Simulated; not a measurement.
# AlGa (singlet): one geometry, many settings

What do other methods and options give for AlGa (singlet) at this geometry, and how long do they take?

Computed with an electronic-structure code, Gaussian basis. Level: the settings change from run to run.

15 further runs of the same task are left out: 3 for a known fault of the program, 5 that didn't finish, 7 set aside as unsound or not needed.

## Step 1: What is computed

The geometry is a PBE0/def2-TZVP stationary point (not a proven minimum) of the parent state, kept for this charge and spin. No spin-orbit coupling is included. The filled d shell of Ga may be among the frozen orbitals whatever the setting's name suggests; the logs give the count.

2 atoms, charge 0, spin multiplicity 1.

Atoms are counted from 1 here; the program's logs count them from 0.

No contacts short enough for the rule that draws bonds.

Geometry (Å):

```tsv
atom	x (Å)	y (Å)	z (Å)
Al1	0.0000	0.0000	0.0000
Ga2	0.0000	0.0000	3.2403
```

## Step 2: NEVPT4(SD)(2,3)/6-31G

in.yaml reads:

```yaml
crystal:
  periodic: [false, false, false]
  atoms:
    - {symbol: Al, position_ang: [0.000000, 0.000000, 0.000000]}
    - {symbol: Ga, position_ang: [0.000000, 0.000000, 3.240300]}
basis:
  gaussian: {orbitals: 6-31G}
correlation: {method: fic_nevpt4_sd, electrons: outside_noble_gas, active_space: {window: {electrons: 2, orbitals: 3}}}
accuracy: high
```

Launch:

```
$ dft run in.yaml --threads 1 --pin off --events-out ev --progress --plain --max-ram 2393MiB
```

Log:

```text
Functional definition: HF
  name "HF"
  cite "Fock, Z. Phys. 61, 126 (1930) doi:10.1007/BF01340294"
  parent pbe
  exchange = exact_x
  correlation = 0
671 factors; integrals over basis functions are off by at most 6.1e-9 eV
mean field evaluation 1: about -58905.7326 eV, gradient 3.3e0 eV
mean field evaluation 2: about -58905.7402 eV, gradient 3.3e0 eV
mean field evaluation 4: about -58905.8725 eV, gradient 3.1e-1 eV
mean field evaluation 8: about -58905.8727 eV, gradient 1.6e-3 eV
mean field evaluation 16: about -58904.9240 eV, gradient 3.0e-1 eV
mean field evaluation 32: about -58905.7175 eV, gradient 3.6e0 eV
mean field evaluation 64: about -58904.9280 eV, gradient 5.8e-2 eV
mean field -58905.87274364 eV, -2164.7508954942 hartree, gradient 9.6e-8 eV, S^2 0.000000; 9 other end points of the search recorded, 0 dependent functions left out; unrestricted orbitals would lower it
reference -58905.87274364 eV, -2164.7508954942 hartree; 22, 22 occupied and 20, 20 virtual orbitals, 671 factors
state -58906.51712924 eV, -2164.7745762282 hartree
state -58906.51712924 eV, -2164.7745762282 hartree; corrected -58907.96047526 eV, -2164.8276182162 hartree
state -58906.34029509 eV, -2164.7680776931 hartree
state -58906.34029509 eV, -2164.7680776931 hartree; corrected -58907.98853533 eV, -2164.8286494046 hartree
state -58906.34029509 eV, -2164.7680776931 hartree; corrected -58907.98853533 eV, -2164.8286494046 hartree
WARN: the results are in doubt because another end's mean lies 0.177 eV lower, and its corrected mean 0.028 eV higher
Total energy: -58907.98853533 eV, -2164.8286494046 hartree
In doubt: another end's mean lies 0.177 eV lower, and its corrected mean 0.028 eV higher
```

Run time: 6.5 s. Hardware: 1 thread of Arm Neoverse V2, shared host.

From the report: 5 determinants; active occupations 1.86, 0.09, 0.05. The program marks this result as in doubt; its last lines say why.

## Step 3: CASSCF(2,7)/def2-SVP

in.yaml reads:

```yaml
crystal:
  periodic: [false, false, false]
  atoms:
    - {symbol: Al, position_ang: [0.000000, 0.000000, 0.000000]}
    - {symbol: Ga, position_ang: [0.000000, 0.000000, 3.240300]}
basis:
  gaussian: {orbitals: def2-SVP}
correlation: {active_space: {window: {electrons: 2, orbitals: 7}, states: [{multiplicity: 1, weights: [0.5, 0.5]}], root: 0}}
output: {forces: true}
```

The command is unchanged.

Log, shortened:

```text
Functional definition: HF
  name "HF"
  cite "Fock, Z. Phys. 61, 126 (1930) doi:10.1007/BF01340294"
  parent pbe
[...]
744 factors; integrals over basis functions are off by at most 2.1e-7 eV
[...]
mean field -58906.30723542 eV, -2164.7668627726 hartree, gradient 2.6e-6 eV, S^2 0.000000; 2 other end points of the search recorded, 0 dependent functions left out
reference -58906.30723542 eV, -2164.7668627726 hartree; 22, 22 occupied and 28, 28 virtual orbitals, 744 factors
state -58906.78170138 eV, -2164.7842990750 hartree
state -58906.38856737 eV, -2164.7698516664 hartree
[...]
Total energy: -58906.78170138 eV, -2164.7842990750 hartree
Atom 0 at     0.000000     0.000000     0.000000 Å, force    -0.000000    -0.000000     0.167153 eV/Å
Atom 1 at     0.000000     0.000000     3.240300 Å, force     0.000000     0.000000    -0.167153 eV/Å
Dipole moment:     0.000000    -0.000000     0.041758 e Å
```

Wall time 9.5 s (1 thread of Arm Neoverse V2, shared host).

From the report: 49 determinants; active occupations (of the averaged states) 1.39, 0.49, 0.07, 0.03, 0.01, 0.00, 0.00.

## Step 4: CCSD on RHF/aug-cc-pVDZ

in.yaml reads:

```yaml
crystal:
  periodic: [false, false, false]
  atoms:
    - {symbol: Al, position_ang: [0.000000, 0.000000, 0.000000]}
    - {symbol: Ga, position_ang: [0.000000, 0.000000, 3.240300]}
basis:
  gaussian: {orbitals: aug-cc-pVDZ}
magnetization: {spin_polarized: false}
correlation: {method: ccsd, electrons: valence}
scf: {lower_state_search: off}
```

The command is unchanged.

Log, shortened:

```text
Functional definition: HF
  name "HF"
  cite "Fock, Z. Phys. 61, 126 (1930) doi:10.1007/BF01340294"
  parent pbe
[...]
683 factors; integrals over basis functions are off by at most 7.2e-4 eV
[...]
mean field -58914.53847033 eV, -2165.0693550762 hartree, gradient 4.6e-6 eV, S^2 0.000000; 0 other end points of the search recorded, 0 dependent functions left out
14 core orbitals not correlated: weight in the atoms' cores, before any rotation towards them, 1.000 or more for the frozen orbitals, at most 0.000 for the correlated occupied ones
reference -58914.53847033 eV, -2165.0693550762 hartree; 8, 8 occupied and 41, 41 virtual orbitals, 683 factors
second order -2.74782747 eV of doubles, -0.00000000 eV of singles
cycle   1  -3.31264704 eV  change   -5.6e-1 eV  update   9.6e-2
[...]
cycle  12  -3.69202967 eV  change   -4.7e-6 eV  update   1.2e-5
Total energy: -58918.23050000 eV, -2165.2050346640 hartree
Checks for a lower state left out: stability, starts, cluster_reference, orbital_swaps, neighbouring_geometries, increment
```

Wall time 1 s (1 thread of Arm Neoverse V2, shared host).

From the report: correlation -3.6920 eV; T1 0.013; largest double amplitude 0.07.

## Step 5: CASSCF(6,6)/cc-pVDZ

in.yaml reads:

```yaml
crystal:
  periodic: [false, false, false]
  atoms:
    - {symbol: Al, position_ang: [0.000000, 0.000000, 0.000000]}
    - {symbol: Ga, position_ang: [0.000000, 0.000000, 3.240300]}
basis:
  gaussian: {orbitals: cc-pVDZ}
correlation: {active_space: {window: {electrons: 6, orbitals: 6}}}
output: {forces: true}
```

Launched as before.

Log, shortened:

```text
Functional definition: HF
  name "HF"
  cite "Fock, Z. Phys. 61, 126 (1930) doi:10.1007/BF01340294"
  parent pbe
[...]
506 factors; integrals over basis functions are off by at most 1.0e-3 eV
[...]
mean field -58914.49311197 eV, -2165.0676881873 hartree, gradient 2.7e-6 eV, S^2 0.000000; 7 other end points of the search recorded, 0 dependent functions left out
reference -58914.49311197 eV, -2165.0676881873 hartree; 22, 22 occupied and 23, 23 virtual orbitals, 506 factors
state -58915.70480475 eV, -2165.1122170755 hartree
[...]
Total energy: -58915.70480475 eV, -2165.1122170755 hartree
Atom 0 at     0.000000     0.000000     0.000000 Å, force     0.000000    -0.000000     0.166955 eV/Å
Atom 1 at     0.000000     0.000000     3.240300 Å, force    -0.000000     0.000000    -0.166955 eV/Å
Dipole moment:     0.000000    -0.000000     0.046972 e Å
```

Run time: 6 s. Hardware: 1 thread of Arm Neoverse V2, shared host.

From the report: 400 determinants; active occupations 1.97, 1.94, 1.90, 0.07, 0.07, 0.05.

## Step 6: MP2 on RHF/STO-3G

in.yaml reads:

```yaml
crystal:
  periodic: [false, false, false]
  atoms:
    - {symbol: Al, position_ang: [0.000000, 0.000000, 0.000000]}
    - {symbol: Ga, position_ang: [0.000000, 0.000000, 3.240300]}
basis:
  gaussian: {orbitals: STO-3G}
magnetization: {spin_polarized: false}
correlation: {method: mp2, electrons: all}
```

Launched as before.

Log, shortened:

```text
Functional definition: HF
  name "HF"
  cite "Fock, Z. Phys. 61, 126 (1930) doi:10.1007/BF01340294"
  parent pbe
[...]
260 factors; integrals over basis functions are off by at most 1.2e-4 eV
[...]
mean field -58224.36533816 eV, -2139.7059602851 hartree, gradient 2.9e-6 eV, S^2 0.000000; 18 other end points of the search recorded, 0 dependent functions left out; unrestricted orbitals would lower it
unrestricted determinant -58230.16833070 eV, -2139.9192163277 hartree, S^2 1.8256
reference -58224.36533816 eV, -2139.7059602851 hartree; 22, 22 occupied and 5, 5 virtual orbitals, 260 factors
second order -2.64210670 eV of doubles, -0.00000000 eV of singles
WARN: the method's energy lies above the unrestricted determinant's, so it is not that of the lowest state
Total energy: -58227.00744487 eV, -2139.8030559156 hartree
```

Wall time 1.4 s (1 thread of Arm Neoverse V2, shared host).

The report marks this result as in doubt.

## Step 7: HF/def2-SVP

in.yaml reads:

```yaml
crystal:
  periodic: [false, false, false]
  atoms:
    - {symbol: Al, position_ang: [0.000000, 0.000000, 0.000000]}
    - {symbol: Ga, position_ang: [0.000000, 0.000000, 3.240300]}
basis:
  gaussian: {orbitals: def2-SVP}
magnetization: {spin_polarized: true, initial_magnetization: 0}
hamiltonian: {xc: hf}
output: {orbitals: {seedname: orbitals}}
```

The command is unchanged.

Log, shortened:

```text
Functional definition: HF
  name "HF"
  cite "Fock, Z. Phys. 61, 126 (1930) doi:10.1007/BF01340294"
  parent pbe
[...]
477 factors; integrals over basis functions are off by at most 6.5e-4 eV
[...]
mean field -58906.70533058 eV, -2164.7814924998 hartree, gradient 8.5e-6 eV, S^2 1.009492; 10 other end points of the search recorded, 0 dependent functions left out
reference -58906.70533058 eV, -2164.7814924998 hartree; 22, 22 occupied and 28, 28 virtual orbitals, 477 factors
Total energy: -58906.70533058 eV, -2164.7814924998 hartree
```

Run time: 3.5 s. Hardware: 1 thread of Arm Neoverse V2, shared host.

From the report: ⟨S²⟩ of the determinant 1.009 (pure singlet: 0.00). The determinant is far from a pure spin state, so its energy mixes those of several spin states (harmless only where they are near-degenerate, as at dissociation).

## Step 8: CCSD(T) on UHF/aug-cc-pVDZ

in.yaml reads:

```yaml
crystal:
  periodic: [false, false, false]
  atoms:
    - {symbol: Al, position_ang: [0.000000, 0.000000, 0.000000]}
    - {symbol: Ga, position_ang: [0.000000, 0.000000, 3.240300]}
basis:
  gaussian: {orbitals: aug-cc-pVDZ}
magnetization: {spin_polarized: true, initial_magnetization: 0}
hamiltonian: {pseudopotentials: {relativity: none}}
correlation: {method: ccsd_t, electrons: outside_noble_gas}
scf: {lower_state_search: off}
```

Same command.

Log, shortened:

```text
Functional definition: HF
  name "HF"
  cite "Fock, Z. Phys. 61, 126 (1930) doi:10.1007/BF01340294"
  parent pbe
[...]
683 factors; integrals over basis functions are off by at most 7.2e-4 eV
[...]
mean field -58914.53847033 eV, -2165.0693550762 hartree, gradient 1.6e-6 eV, S^2 0.000000; 0 other end points of the search recorded, 0 dependent functions left out
19 core orbitals not correlated: weight in the atoms' cores, before any rotation towards them, 1.000 or more for the frozen orbitals, at most 0.000 for the correlated occupied ones
reference -58914.53847033 eV, -2165.0693550762 hartree; 3, 3 occupied and 41, 41 virtual orbitals, 683 factors
second order -2.25564839 eV of doubles, -0.00000000 eV of singles
cycle   1  -2.83557904 eV  change   -5.8e-1 eV  update   9.4e-2
[...]
cycle  14  -3.19009010 eV  change    3.5e-6 eV  update   1.3e-6
perturbative correction -0.10679884 eV, -0.0039247850 hartree
Total energy: -58917.83535927 eV, -2165.1905135100 hartree
Checks for a lower state left out: stability, starts, cluster_reference, orbital_swaps, neighbouring_geometries, increment
```

Run time: 1.3 s. Hardware: 1 thread of Arm Neoverse V2, shared host.

From the report: ⟨S²⟩ of the determinant 0.000 (pure singlet: 0.00); correlation -3.2969 eV; T1 0.019; largest double amplitude 0.07.

## Step 9: MP2 on UHF/aug-cc-pVDZ

in.yaml, as its differences from that of step 8:

```diff
@@ -8,4 +8,4 @@
 magnetization: {spin_polarized: true, initial_magnetization: 0}
-hamiltonian: {pseudopotentials: {relativity: none}}
-correlation: {method: ccsd_t, electrons: outside_noble_gas}
+correlation: {method: mp2, electrons: outside_noble_gas}
+accuracy: high
 scf: {lower_state_search: off}
```

Launched as before.

Log, shortened:

```text
Functional definition: HF
  name "HF"
  cite "Fock, Z. Phys. 61, 126 (1930) doi:10.1007/BF01340294"
  parent pbe
[...]
1126 factors; integrals over basis functions are off by at most 4.3e-9 eV
[...]
mean field -58914.53847199 eV, -2165.0693551372 hartree, gradient 1.3e-8 eV, S^2 0.000000; 0 other end points of the search recorded, 0 dependent functions left out
19 core orbitals not correlated: weight in the atoms' cores, before any rotation towards them, 1.000 or more for the frozen orbitals, at most 0.000 for the correlated occupied ones
reference -58914.53847199 eV, -2165.0693551372 hartree; 3, 3 occupied and 41, 41 virtual orbitals, 1126 factors
second order -2.25565950 eV of doubles, -0.00000000 eV of singles
Total energy: -58916.79413149 eV, -2165.1522490949 hartree
Checks for a lower state left out: stability, starts, cluster_reference, orbital_swaps, neighbouring_geometries, increment
```

Run time: 1.7 s. Hardware: 1 thread of Arm Neoverse V2, shared host.

From the report: ⟨S²⟩ of the determinant 0.000 (pure singlet: 0.00).

## Step 10: HF/cc-pVTZ

in.yaml reads:

```yaml
crystal:
  periodic: [false, false, false]
  atoms:
    - {symbol: Al, position_ang: [0.000000, 0.000000, 0.000000]}
    - {symbol: Ga, position_ang: [0.000000, 0.000000, 3.240300]}
basis:
  gaussian: {orbitals: cc-pVTZ}
magnetization: {spin_polarized: false}
hamiltonian: {xc: hf, pseudopotentials: {relativity: scalar}}
scf: {lower_state_search: off}
output: {orbitals: {seedname: orbitals}}
```

Launched as before.

Log:

```text
Functional definition: HF
  name "HF"
  cite "Fock, Z. Phys. 61, 126 (1930) doi:10.1007/BF01340294"
  parent pbe
  exchange = exact_x
  correlation = 0
these checks for a lower state are left out or cut short: stability, starts, cluster_reference, orbital_swaps, neighbouring_geometries, increment
807 factors; their error is unknown
mean field evaluation 1: about -59335.3509 eV, gradient 4.3e0 eV
mean field evaluation 2: about -59335.5362 eV, gradient 1.7e0 eV
mean field evaluation 4: about -59335.5785 eV, gradient 5.4e-2 eV
mean field evaluation 8: about -59336.5037 eV, gradient 1.1e-6 eV
mean field -59336.50366042 eV, -2180.5762897936 hartree, gradient 1.1e-6 eV, S^2 0.000000; 0 other end points of the search recorded, 0 dependent functions left out
reference -59336.50366042 eV, -2180.5762897936 hartree; 22, 22 occupied and 55, 55 virtual orbitals, 807 factors
Total energy: -59336.50366042 eV, -2180.5762897936 hartree
Relativity: scalar
Checks for a lower state left out: stability, starts, cluster_reference, orbital_swaps, neighbouring_geometries, increment
```

Wall time 0.45 s (1 thread of Arm Neoverse V2, shared host).

## Step 11: All runs side by side

 † marks a result that the program doubts.

```tsv
level	correlated	functions	energy (eV)	time
NEVPT4(SD)(2,3)/6-31G †	outside noble gas	42	-58907.9885	6.5 s
CASSCF(2,7)/def2-SVP (lowest root of an average)		50	-58906.7817	9.5 s
CCSD on RHF/aug-cc-pVDZ	valence	63	-58918.2305	1 s
CASSCF(6,6)/cc-pVDZ		45	-58915.7048	6 s
MP2 on RHF/STO-3G †	all	27	-58227.0074	1.4 s
HF/def2-SVP		50	-58906.7053	3.5 s
CCSD(T) on UHF/aug-cc-pVDZ	outside noble gas	63	-58917.8354	1.3 s
MP2 on UHF/aug-cc-pVDZ	outside noble gas	63	-58916.7941	1.7 s
HF/cc-pVTZ (relativity set)		77	-59336.5037	0.45 s
```

## Step 12: What came out

| quantity | value |
| --- | --- |
| runs | 9 |
| quickest | HF/cc-pVTZ (relativity set), 0.45 s |
| slowest | CASSCF(2,7)/def2-SVP (lowest root of an average), 9.5 s |

What this shows: Total energies in different bases, with other cores or another treatment of relativity can't be set against each other. CASSCF(2,7)/def2-SVP (lowest root of an average) took 21 times as long as HF/cc-pVTZ (relativity set); the jobs differ in more than the method.
